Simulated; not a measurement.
# CHGeSi (quartet): inputs that go wrong at a displaced geometry (v2)

3 inputs are run for CHGeSi (quartet) as typed; the log has to tell whether the result can be used and what must change.

The runs use an electronic-structure code, Gaussian basis; the settings change from run to run.

22 further runs of the same task are left out: 7 that didn't finish, 15 set aside as unsound or not needed. Runs told in other sessions of the task aren't counted.

### 1 The system

The geometry is a PBE0/def2-TZVP stationary point (not a proven minimum) with its atoms shifted at random (size 0.100 Å). No spin-orbit coupling is included. The filled d shell of Ge may be among the frozen orbitals whatever the setting's name suggests.

4 atoms, charge 0, spin multiplicity 4.

Atoms are counted from 1 here; the program's logs count them from 0.

Bond lengths: C1–Si2 1.731 Å, Si2–Ge3 2.254 Å, Si2–H4 1.629 Å, Ge3–H4 1.765 Å. Angles: C1–Si2–Ge3 161.4°, C1–Si2–H4 111.1°, Ge3–Si2–H4 51.0°, Si2–Ge3–H4 45.9°, Si2–H4–Ge3 83.1°.

### 2 Try 1

in.yaml

```yaml
crystal:
  periodic: [false, false, false]
  atoms:
    - {symbol: C, position_ang: [0.097117, 0.215278, 2.946561]}
    - {symbol: Si, position_ang: [-0.067757, -0.162934, 1.265004]}
    - {symbol: Ge, position_ang: [0.008863, 0.011131, -0.981096]}
    - {symbol: H, position_ang: [0.091972, 1.172592, 0.345518]}
basis:
  gaussian: {orbitals: 6-31G}
magnetization: {spin_polarized: false, initial_magnetization: 3}
correlation: {method: sc_nevpt2, electrons: outside_noble_gas, active_space: {window: {electrons: 5, orbitals: 5}, states: [{multiplicity: 4, weights: []}]}}
accuracy: high
scf: {lower_state_search: off}
```

Launch:

```console
dft run in.yaml --threads 1 --pin off --events-out ev --progress --plain --max-ram 2393MiB
```

Standard output:

```text
Error: set 0 has no weights, but each of its states needs one positive weight
```

Wall time 0.03 s (1 thread of Arm Neoverse V1, shared host).

What is wrong: The run was refused. The list of states asked for (weights, spin or count) can't be met. To mend it, mend what the message names.

### 3 Try 2

in.yaml

```yaml
crystal:
  periodic: [false, false, false]
  atoms:
    - {symbol: C, position_ang: [0.232243, -0.112934, 1.265004]}
    - {symbol: Si, position_ang: [-0.067757, -0.162934, 1.265004]}
    - {symbol: Ge, position_ang: [0.008863, 0.011131, -0.981096]}
    - {symbol: H, position_ang: [0.091972, 1.172592, 0.345518]}
basis:
  gaussian: {orbitals: cc-pVDZ}
magnetization: {spin_polarized: false, initial_magnetization: 3}
correlation: {method: ccsd, electrons: valence, diis_vectors: 4}
```

Launched as before.

Standard output (excerpt; [...] marks lines left out):

```text
Functional definition: HF
  name "HF"
  cite "Fock, Z. Phys. 61, 126 (1930) doi:10.1007/BF01340294"
  parent pbe
[...]
694 factors; integrals over basis functions are off by at most 1.2e-3 eV
[...]
a density is far from that of the atoms, so the factors are made again for it
745 factors; integrals over basis functions are off by at most 1.2e-3 eV
[...]
mean field -64365.03753744 eV, -2365.3715013115 hartree, gradient 2.7e-6 eV, S^2 3.750000; 7 other end points of the search recorded, 0 dependent functions left out
[...]
determinant -64365.03753744 eV, -2365.3715013115 hartree, with singles and doubles -64372.24003157 eV, -2365.6361880887 hartree
determinant -64363.55487604 eV, -2365.3170145100 hartree, with singles and doubles -64370.75714995 eV, -2365.5816931945 hartree
determinant -64362.18087247 eV, -2365.2665208102 hartree, with singles and doubles -64369.56106553 eV, -2365.5377379026 hartree
15 core orbitals not correlated: weight in the atoms' cores, before any rotation towards them, 0.851 or more for the frozen orbitals, at most 0.065 for the correlated occupied ones
reference -64365.03753744 eV, -2365.3715013115 hartree; 13, 10 occupied and 36, 39 virtual orbitals, 745 factors
second order -6.20939759 eV of doubles, -0.11415719 eV of singles
cycle   1  -7.20264414 eV  change   -1.5e-4 eV  update   2.8e-3
[...]
cycle   9  -7.20449133 eV  change    2.8e-6 eV  update   1.3e-5
Total energy: -64372.24202877 eV, -2365.6362614846 hartree
```

It took 17 s on 1 thread of Arm Neoverse V1, shared host.

**Diagnosis.** The run converged, which proves nothing about the input. One atom lies on top of another. The shortest distance is 0.30 Å, against 1.63 Å in the geometry of step 1. Its energy belongs to another geometry. Fix: restore its position.

### 4 Try 3

in.yaml

```yaml
crystal:
  periodic: [false, false, false]
  atoms:
    - {symbol: C, position_ang: [0.183522, 0.406811, 5.568116]}
    - {symbol: Si, position_ang: [-0.128040, -0.307896, 2.390478]}
    - {symbol: Ge, position_ang: [0.016748, 0.021034, -1.853977]}
    - {symbol: H, position_ang: [0.173799, 2.215847, 0.652925]}
basis:
  gaussian: {orbitals: STO-3G}
magnetization: {spin_polarized: false, initial_magnetization: 3}
correlation: {method: bccd, electrons: outside_noble_gas}
scf: {lower_state_search: full}
```

The command is unchanged.

Standard output:

```text
Functional definition: HF
  name "HF"
  cite "Fock, Z. Phys. 61, 126 (1930) doi:10.1007/BF01340294"
  parent pbe
  exchange = exact_x
  correlation = 0
334 factors; integrals over basis functions are off by at most 3.4e-5 eV
mean field evaluation 1: about -64592.7074 eV, gradient 3.8e1 eV
mean field evaluation 2: about -64592.7153 eV, gradient 3.8e1 eV
mean field evaluation 4: about -64602.5413 eV, gradient 2.9e1 eV
mean field evaluation 8: about -64608.9595 eV, gradient 8.3e0 eV
mean field evaluation 16: about -64614.2522 eV, gradient 3.5e0 eV
mean field evaluation 32: about -64614.6684 eV, gradient 4.4e-1 eV
mean field evaluation 64: about -64614.6669 eV, gradient 2.3e-2 eV
mean field evaluation 96: about -64614.1044 eV, gradient 2.4e0 eV
mean field evaluation 128: about -64616.7135 eV, gradient 5.0e-2 eV
mean field evaluation 160: about -64616.3533 eV, gradient 1.9e0 eV
mean field evaluation 192: about -64616.7034 eV, gradient 1.2e-2 eV
mean field evaluation 224: about -64616.5436 eV, gradient 1.4e0 eV
mean field evaluation 256: about -64616.5556 eV, gradient 5.6e-1 eV
mean field evaluation 288: about -64615.2087 eV, gradient 6.0e0 eV
mean field evaluation 320: about -64584.5098 eV, gradient 1.5e1 eV
mean field evaluation 352: about -64615.3870 eV, gradient 1.8e0 eV
mean field evaluation 384: about -64615.5092 eV, gradient 3.8e-1 eV
mean field evaluation 416: about -64616.2894 eV, gradient 4.5e-2 eV
mean field evaluation 448: about -64615.8915 eV, gradient 5.0e-3 eV
mean field evaluation 480: about -64616.4152 eV, gradient 2.0e-1 eV
mean field evaluation 512: about -64616.3070 eV, gradient 5.6e-1 eV
mean field evaluation 544: about -64616.3161 eV, gradient 5.6e-1 eV
mean field evaluation 576: about -64616.2595 eV, gradient 1.4e0 eV
mean field evaluation 608: about -64616.3304 eV, gradient 6.2e-2 eV
mean field evaluation 640: about -64611.1057 eV, gradient 1.3e1 eV
mean field evaluation 672: about -64615.8022 eV, gradient 1.4e0 eV
mean field evaluation 704: about -64615.5034 eV, gradient 2.1e0 eV
mean field evaluation 736: about -64615.7435 eV, gradient 9.3e-1 eV
mean field evaluation 768: about -64615.3682 eV, gradient 2.8e0 eV
mean field evaluation 800: about -64615.6210 eV, gradient 9.7e-1 eV
mean field evaluation 832: about -64615.6947 eV, gradient 1.1e-4 eV
mean field evaluation 864: about -64615.6288 eV, gradient 2.6e-1 eV
mean field evaluation 896: about -64615.6058 eV, gradient 5.2e-2 eV
mean field evaluation 928: about -64616.2911 eV, gradient 1.4e0 eV
mean field evaluation 960: about -64616.3297 eV, gradient 4.4e-2 eV
mean field evaluation 992: about -64616.3323 eV, gradient 9.1e-2 eV
mean field evaluation 1024: about -64615.6173 eV, gradient 1.2e-2 eV
mean field -64616.71001452 eV, -2374.6202942544 hartree, gradient 1.1e-6 eV, S^2 3.750000; 44 other end points of the search recorded, 0 dependent functions left out
[... 15 lines left out ...]
determinant -64616.71001452 eV, -2374.6202942544 hartree, with singles and doubles -64618.94458832 eV, -2374.7024133271 hartree
determinant -64616.40672132 eV, -2374.6091484349 hartree, with singles and doubles -64618.70446004 eV, -2374.6935887755 hartree
determinant -64616.39244503 eV, -2374.6086237910 hartree, with singles and doubles -64618.79455912 eV, -2374.6968998555 hartree
determinant -64616.31344889 eV, -2374.6057207364 hartree, with singles and doubles -64618.56012589 eV, -2374.6882845933 hartree
determinant -64615.89171407 eV, -2374.5902222677 hartree, with singles and doubles -64618.23164446 eV, -2374.6762131232 hartree
determinant -64615.89118235 eV, -2374.5902027273 hartree, with singles and doubles -64618.23231525 eV, -2374.6762377746 hartree
determinant -64615.78248803 eV, -2374.5862082848 hartree, with singles and doubles -64618.13089383 eV, -2374.6725106059 hartree
determinant -64615.78195469 eV, -2374.5861886847 hartree, with singles and doubles -64618.13303332 eV, -2374.6725892306 hartree
determinant -64615.75194421 eV, -2374.5850858199 hartree, with singles and doubles -64618.41774304 eV, -2374.6830521201 hartree
determinant -64615.72731938 eV, -2374.5841808742 hartree, with singles and doubles -64618.36296641 eV, -2374.6810391160 hartree
determinant -64615.69466549 eV, -2374.5829808658 hartree, with singles and doubles -64618.34064532 eV, -2374.6802188311 hartree
determinant -64615.69039940 eV, -2374.5828240899 hartree, with singles and doubles -64618.42843280 eV, -2374.6834449613 hartree
determinant -64615.66976960 eV, -2374.5820659587 hartree, with singles and doubles -64618.30201503 eV, -2374.6787991941 hartree
determinant -64615.66669976 eV, -2374.5819531441 hartree, with singles and doubles -64618.32954793 eV, -2374.6798110095 hartree
determinant -64615.64344143 eV, -2374.5810984164 hartree, with singles and doubles -64618.36193757 eV, -2374.6810013068 hartree
determinant -64615.63918787 eV, -2374.5809421010 hartree, with singles and doubles -64618.12088750 eV, -2374.6721428803 hartree
determinant -64615.62992948 eV, -2374.5806018615 hartree, with singles and doubles -64618.10117953 eV, -2374.6714186258 hartree
determinant -64615.60589613 eV, -2374.5797186522 hartree, with singles and doubles -64618.07977334 eV, -2374.6706319626 hartree
determinant -64615.20237385 eV, -2374.5648894818 hartree, with singles and doubles -64617.65638610 eV, -2374.6550727687 hartree
determinant -64614.66688893 eV, -2374.5452107738 hartree, with singles and doubles -64619.44425635 eV, -2374.7207757885 hartree
determinant -64616.71001452 eV, -2374.6202942544 hartree, with no singles and doubles
determinant -64614.66688893 eV, -2374.5452107738 hartree, with no singles and doubles
[... 1 line left out ...]
unrestricted determinant -64620.89757661 eV, -2374.7741843227 hartree, S^2 5.7344
20 core orbitals not correlated, not the lowest: weight in the atoms' cores, before any rotation towards them, 1.000 or more for the frozen orbitals, at most 0.000 for the correlated occupied ones
[... 1 line left out ...]
second order -3.14476254 eV of doubles, -0.01497643 eV of singles
[... 299 lines left out ...]
the amplitudes didn't converge, or were refused; trying again from the screening CCSD amplitudes
[... 299 lines left out ...]
Error: not converged in 300 cycles: update norm 1.501e-3, energy change -1.142e-4 eV, smallest ratio of the change in the update to the step in singles and doubles: 1.0e-2
```

Run time: 38 s. Hardware: 1 thread of Arm Neoverse V1, shared host.

Diagnosis: The run did not converge. The coordinates are scaled by the bohr-ångström factor. The shortest distance is 3.08 Å, against 1.63 Å in the geometry of step 1. Cure: restore the coordinates in ångström.

### 5 How the runs ended

```
try                 level          ended                                                               cause    time
  1     NEVPT2(5,5)/6-31G        refused  the list of states asked for (weights, spin or count) can't be met  0.03 s
  2  CCSD on ROHF/cc-pVDZ      converged                                     one atom lies on top of another    17 s
  3   BCCD on ROHF/STO-3G  not converged              the coordinates are scaled by the bohr-ångström factor    38 s
```

1 refused, 1 converged, 1 not converged. The input that converges on a wrong geometry or spin is the dangerous one: no error points at it, so geometry and ⟨S²⟩ have to be checked.
